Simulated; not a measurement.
# C3H9BO: single points with varied inputs, part 2 of 2

Gaussian basis; the settings change from run to run. Earlier steps stand in the parts before.

## (7) RPBE/aug-pcseg-2

This run has a grid of angular degree 23, D3(BJ) dispersion.

Input file in.yaml:

```yaml
crystal:
  periodic: [false, false, false]
  atoms:
    - {symbol: B, position_ang: [-0.967059, 0.715030, 1.929204]}
    - {symbol: C, position_ang: [-0.711979, 0.184627, 0.496970]}
    - {symbol: C, position_ang: [0.687031, -0.304391, 0.145519]}
    - {symbol: C, position_ang: [0.843564, -0.712519, -1.307590]}
    - {symbol: O, position_ang: [0.621340, 0.350211, -2.212105]}
    - {symbol: H, position_ang: [-0.059246, 1.066954, 2.629172]}
    - {symbol: H, position_ang: [-2.087045, 0.842478, 2.335432]}
    - {symbol: H, position_ang: [-1.483424, -0.531423, 0.184430]}
    - {symbol: H, position_ang: [-0.944405, 1.098463, -0.089406]}
    - {symbol: H, position_ang: [0.943395, -1.167721, 0.770208]}
    - {symbol: H, position_ang: [1.417484, 0.476909, 0.378200]}
    - {symbol: H, position_ang: [0.176522, -1.558210, -1.531578]}
    - {symbol: H, position_ang: [1.866151, -1.050153, -1.492228]}
    - {symbol: H, position_ang: [-0.315330, 0.560544, -2.207530]}
basis:
  gaussian: {orbitals: aug-pcseg-2, final_grid: {core_spheres: 8, valence_spheres: 7, degree: 23}}
hamiltonian: {xc: {name: RPBE}, dispersion: d3bj}
```

Started as:

```sh
> dft run in.yaml --threads 4 --pin off --events-out ev --progress --plain --max-ram 10444MiB
```

The log of the run:

```text
Functional definition: RPBE
  name "RPBE"
  cite "Hammer, Hansen & Nørskov, Phys. Rev. B 59, 7413 (1999) doi:10.1103/PhysRevB.59.7413"
  cite "Perdew, Burke & Ernzerhof, Phys. Rev. Lett. 77, 3865 (1996) doi:10.1103/PhysRevLett.77.3865"
  parameter kappa = 0.804
  parameter beta = 0.06672455060314922
  exchange = rpbe_x(kappa = kappa, mu = beta*pi^2/3)
  correlation = pbe_c(beta = beta)
1556 factors; their error is unknown
mean field evaluation 1: about -5966.1412 eV, gradient 8.5e1 eV
mean field evaluation 2: about -5894.5634 eV, gradient 1.8e2 eV
mean field evaluation 4: about -5982.2555 eV, gradient 1.9e1 eV
mean field evaluation 8: about -5982.9662 eV, gradient 1.7e-1 eV
mean field evaluation 16: about -5982.8860 eV, gradient 5.7e-4 eV
mean field -5982.88602367 eV, -219.8670060240 hartree, gradient 5.7e-5 eV, S^2 0.000000; 0 other end points of the search recorded, 0 dependent functions left out
reference -5982.88610750 eV, -219.8670091049 hartree; 20, 20 occupied and 417, 417 virtual orbitals, 1556 factors
Total energy: -5984.08312013 eV, -219.9109985077 hartree
```

It took 2.1 s on 4 threads of Intel Xeon 6975P-C, shared host; peak memory 0.79 GiB.

## (8) r2SCAN0/6-31G*

Options: the search for lower states set to full.

in.yaml, as its differences from that of step 7:

```diff
@@ -18,3 +18,5 @@
 basis:
-  gaussian: {orbitals: aug-pcseg-2, final_grid: {core_spheres: 8, valence_spheres: 7, degree: 23}}
-hamiltonian: {xc: {name: RPBE}, dispersion: d3bj}
+  gaussian: {orbitals: "6-31G*"}
+hamiltonian: {xc: {name: r2SCAN0}}
+scf: {lower_state_search: full}
+output: {forces: true}
```

Launched as before.

The log of the run, shortened:

```text
Functional definition: r2SCAN0
  name "r2SCAN0"
  cite "Bursch, Neugebauer, Ehlert & Grimme, J. Chem. Phys. 156, 134105 (2022) doi:10.1063/5.0086040"
  cite "Furness, Kaplan, Ning, Perdew & Sun, J. Phys. Chem. Lett. 11, 8208 (2020) doi:10.1021/acs.jpclett.0c02405"
  cite "Furness, Kaplan, Ning, Perdew & Sun, J. Phys. Chem. Lett. 11, 9248 (2020) doi:10.1021/acs.jpclett.0c03077"
  parent r2scan
[...]
990 factors; integrals over basis functions are off by at most 7.5e-4 eV
[...]
mean field -5975.87017471 eV, -219.6091783304 hartree, gradient 1.4e-5 eV, S^2 0.000000; 0 other end points of the search recorded, 0 dependent functions left out
[...]
reference -5975.87018058 eV, -219.6091785460 hartree; 20, 20 occupied and 73, 73 virtual orbitals, 990 factors
Total energy: -5975.87018058 eV, -219.6091785460 hartree
[...]
Atom 4 at     0.621340     0.350211    -2.212105 Å, force     0.112819    -0.011133     0.056505 eV/Å
Atom 5 at    -0.059246     1.066954     2.629172 Å, force    -0.039001    -0.004990    -0.027527 eV/Å
Atom 6 at    -2.087045     0.842478     2.335432 Å, force     0.043414     0.004197    -0.016853 eV/Å
Atom 7 at    -1.483424    -0.531423     0.184430 Å, force     0.035218     0.006047     0.010403 eV/Å
Atom 8 at    -0.944405     1.098463    -0.089406 Å, force     0.050249    -0.060621    -0.002335 eV/Å
Atom 9 at     0.943395    -1.167721     0.770208 Å, force    -0.016448     0.032316    -0.011645 eV/Å
Atom 10 at     1.417484     0.476909     0.378200 Å, force    -0.038350    -0.025392    -0.023956 eV/Å
Atom 11 at     0.176522    -1.558210    -1.531578 Å, force     0.023914     0.019401     0.020538 eV/Å
Atom 12 at     1.866151    -1.050153    -1.492228 Å, force    -0.064402     0.041244    -0.010024 eV/Å
Atom 13 at    -0.315330     0.560544    -2.207530 Å, force    -0.038565    -0.054035     0.053918 eV/Å
Dipole moment:    -0.238772    -0.160247     0.086041 e Å
```

It took 1.1 s on 4 threads of Intel Xeon 6975P-C, shared host.

Largest force 0.204 eV/Å, dipole 1.44 D.

## (9) B3LYP/cc-pVDZ

This run has charge +1, multiplicity 2, atoms shaken by 0.08 Å, D3(BJ) with three-body dispersion.

Input file in.yaml:

```yaml
crystal:
  periodic: [false, false, false]
  atoms:
    - {symbol: B, position_ang: [-0.984706, 0.741182, 1.868420]}
    - {symbol: C, position_ang: [-0.808281, 0.233876, 0.441350]}
    - {symbol: C, position_ang: [0.789786, -0.323329, 0.105386]}
    - {symbol: C, position_ang: [0.768373, -0.745377, -1.154309]}
    - {symbol: O, position_ang: [0.639716, 0.329005, -2.231948]}
    - {symbol: H, position_ang: [-0.237944, 0.959928, 2.499311]}
    - {symbol: H, position_ang: [-2.187820, 0.847203, 2.310398]}
    - {symbol: H, position_ang: [-1.441628, -0.490723, 0.101802]}
    - {symbol: H, position_ang: [-0.919828, 0.994752, -0.090196]}
    - {symbol: H, position_ang: [0.891445, -1.073828, 0.722660]}
    - {symbol: H, position_ang: [1.412421, 0.463465, 0.417385]}
    - {symbol: H, position_ang: [0.160927, -1.714779, -1.659388]}
    - {symbol: H, position_ang: [1.915240, -1.058330, -1.536250]}
    - {symbol: H, position_ang: [-0.325420, 0.597465, -2.157374]}
basis:
  gaussian: {orbitals: cc-pVDZ}
total_charge: 1
magnetization: {spin_polarized: true, initial_magnetization: 1}
hamiltonian: {xc: {name: B3LYP}, dispersion: d3bjatm}
output: {forces: true}
```

Same command.

The log of the run, shortened:

```text
Functional definition: B3LYP
  name "B3LYP"
  cite "Stephens, Devlin, Chabalowski & Frisch, J. Phys. Chem. 98, 11623 (1994) doi:10.1021/j100096a001"
  cite "Becke, Phys. Rev. A 38, 3098 (1988) doi:10.1103/PhysRevA.38.3098"
  cite "Lee, Yang & Parr, Phys. Rev. B 37, 785 (1988) doi:10.1103/PhysRevB.37.785"
  cite "Vosko, Wilk & Nusair, Can. J. Phys. 58, 1200 (1980) doi:10.1139/p80-159"
[...]
1039 factors; integrals over basis functions are off by at most 1.4e-3 eV
[...]
mean field -5967.16623402 eV, -219.2893144098 hartree, gradient 8.9e-6 eV, S^2 0.754219; 3 other end points of the search recorded, 0 dependent functions left out
[...]
reference -5967.16649612 eV, -219.2893240416 hartree; 20, 19 occupied and 95, 96 virtual orbitals, 1039 factors
Total energy: -5967.60149236 eV, -219.3053098588 hartree
[...]
Atom 4 at     0.639716     0.329005    -2.231948 Å, force    -2.012242    -1.625631     1.822982 eV/Å
Atom 5 at    -0.237944     0.959928     2.499311 Å, force     5.887156     1.955937     5.155122 eV/Å
Atom 6 at    -2.187820     0.847203     2.310398 Å, force     0.927103    -0.008124    -0.695383 eV/Å
Atom 7 at    -1.441628    -0.490723     0.101802 Å, force    -1.980159    -2.519143    -0.956329 eV/Å
Atom 8 at    -0.919828     0.994752    -0.090196 Å, force    -1.078168     7.576961    -5.483051 eV/Å
Atom 9 at     0.891445    -1.073828     0.722660 Å, force     0.719981    -4.516824     3.860496 eV/Å
Atom 10 at     1.412421     0.463465     0.417385 Å, force     1.033742     1.589798    -0.043082 eV/Å
Atom 11 at     0.160927    -1.714779    -1.659388 Å, force     1.359038     2.011758     1.657692 eV/Å
Atom 12 at     1.915240    -1.058330    -1.536250 Å, force    -1.840568    -0.085015     1.166295 eV/Å
Atom 13 at    -0.325420     0.597465    -2.157374 Å, force     1.306051     0.324044    -0.184425 eV/Å
Dipole moment:    -0.207493    -0.239860     0.282435 e Å
```

It took 2.5 s on 4 threads of Intel Xeon 6975P-C, shared host; peak memory 0.31 GiB.

Largest force 10.992 eV/Å, ⟨S²⟩ 0.754.

## (10) r2SCANh/ANO-RCC-VTZP

Set apart from the defaults: D4 dispersion.

Input file in.yaml:

```yaml
crystal:
  periodic: [false, false, false]
  atoms:
    - {symbol: B, position_ang: [-0.967059, 0.715030, 1.929204]}
    - {symbol: C, position_ang: [-0.711979, 0.184627, 0.496970]}
    - {symbol: C, position_ang: [0.687031, -0.304391, 0.145519]}
    - {symbol: C, position_ang: [0.843564, -0.712519, -1.307590]}
    - {symbol: O, position_ang: [0.621340, 0.350211, -2.212105]}
    - {symbol: H, position_ang: [-0.059246, 1.066954, 2.629172]}
    - {symbol: H, position_ang: [-2.087045, 0.842478, 2.335432]}
    - {symbol: H, position_ang: [-1.483424, -0.531423, 0.184430]}
    - {symbol: H, position_ang: [-0.944405, 1.098463, -0.089406]}
    - {symbol: H, position_ang: [0.943395, -1.167721, 0.770208]}
    - {symbol: H, position_ang: [1.417484, 0.476909, 0.378200]}
    - {symbol: H, position_ang: [0.176522, -1.558210, -1.531578]}
    - {symbol: H, position_ang: [1.866151, -1.050153, -1.492228]}
    - {symbol: H, position_ang: [-0.315330, 0.560544, -2.207530]}
basis:
  gaussian: {orbitals: ANO-RCC-VTZP}
hamiltonian: {xc: {name: r2SCANh}, dispersion: d4}
output: {forces: true}
```

Launched as before.

The log of the run, shortened:

```text
Functional definition: r2SCANh
  name "r2SCANh"
  cite "Bursch, Neugebauer, Ehlert & Grimme, J. Chem. Phys. 156, 134105 (2022) doi:10.1063/5.0086040"
  cite "Furness, Kaplan, Ning, Perdew & Sun, J. Phys. Chem. Lett. 11, 8208 (2020) doi:10.1021/acs.jpclett.0c02405"
  cite "Furness, Kaplan, Ning, Perdew & Sun, J. Phys. Chem. Lett. 11, 9248 (2020) doi:10.1021/acs.jpclett.0c03077"
  parent r2scan
[...]
1652 factors; their error is unknown
[...]
mean field -5981.95941739 eV, -219.8329538713 hartree, gradient 4.9e-5 eV, S^2 0.000000; 0 other end points of the search recorded, 0 dependent functions left out
[...]
reference -5981.95943829 eV, -219.8329546394 hartree; 20, 20 occupied and 256, 256 virtual orbitals, 1652 factors
Total energy: -5982.02223520 eV, -219.8352623832 hartree
Relativity: scalar
[...]
Atom 4 at     0.621340     0.350211    -2.212105 Å, force    -0.131108     0.140569    -0.091565 eV/Å
Atom 5 at    -0.059246     1.066954     2.629172 Å, force    -0.056116    -0.028070    -0.054108 eV/Å
Atom 6 at    -2.087045     0.842478     2.335432 Å, force     0.077676    -0.009565    -0.031923 eV/Å
Atom 7 at    -1.483424    -0.531423     0.184430 Å, force     0.057632     0.052282     0.006703 eV/Å
Atom 8 at    -0.944405     1.098463    -0.089406 Å, force     0.011469    -0.056248     0.030288 eV/Å
Atom 9 at     0.943395    -1.167721     0.770208 Å, force    -0.020198     0.062120    -0.052757 eV/Å
Atom 10 at     1.417484     0.476909     0.378200 Å, force    -0.059566    -0.058306    -0.022061 eV/Å
Atom 11 at     0.176522    -1.558210    -1.531578 Å, force     0.036587     0.071581     0.009283 eV/Å
Atom 12 at     1.866151    -1.050153    -1.492228 Å, force    -0.087203     0.040936     0.006598 eV/Å
Atom 13 at    -0.315330     0.560544    -2.207530 Å, force     0.104828    -0.019322     0.003550 eV/Å
Dipole moment:    -0.206416    -0.175716     0.090701 e Å
```

Wall time 7.5 s (4 threads of Intel Xeon 6975P-C, shared host); peak memory 1.2 GiB.

Largest force 0.274 eV/Å, dipole 1.37 D.

## (11) All runs side by side

```csv
level,charge,multiplicity,geometry,functions,energy (eV),time
r2SCANh/def2-SVPD,0,3,"relaxed, point charge",175,-5967.588,20 s
r2SCAN0/cc-pVTZ-DK,0,1,shaken,276,-5978.166,20 s
B97M-V/aug-cc-pVTZ,0,1,relaxed,437,-5982.356,9 s
r2SCAN50/6-31++G**,0,1,relaxed,149,-5976.199,4.6 s
PBE0/cc-pVTZ-DK,1,2,relaxed,276,-5968.240,14 s
RPBE/aug-pcseg-2,0,1,relaxed,437,-5984.083,2.1 s
r2SCAN0/6-31G*,0,1,relaxed,93,-5975.870,1.1 s
B3LYP/cc-pVDZ,1,2,shaken,115,-5967.601,2.5 s
r2SCANh/ANO-RCC-VTZP,0,1,relaxed,276,-5982.022,7.5 s
```

## (12) What came out

This closing draws on all 2 parts.

| quantity | value |
| --- | --- |
| runs | 9 |
| quickest | r2SCAN0/6-31G*, 1.1 s |
| slowest | r2SCANh/def2-SVPD, 20 s |
| spread of total energies, same state and geometry | 8.2 eV |
| dipole, same state and geometry | 1.30 to 1.64 D |

In words: Run time spans a factor of 18, from r2SCAN0/6-31G* to r2SCANh/def2-SVPD. The jobs differ in tasks and options as well as level. Total energies at one charge and spin differ by 8 eV between levels, so only differences within one level mean anything. At the PBE0-D4/def2-TZVP geometry and in the same state, the sound runs without point charges leave forces up to 0.68 eV/Å (r2SCAN50/6-31++G**), against 15.1 eV/Å where the atoms were moved. At that geometry and state the dipole changes by 27 % between the lowest and highest value.
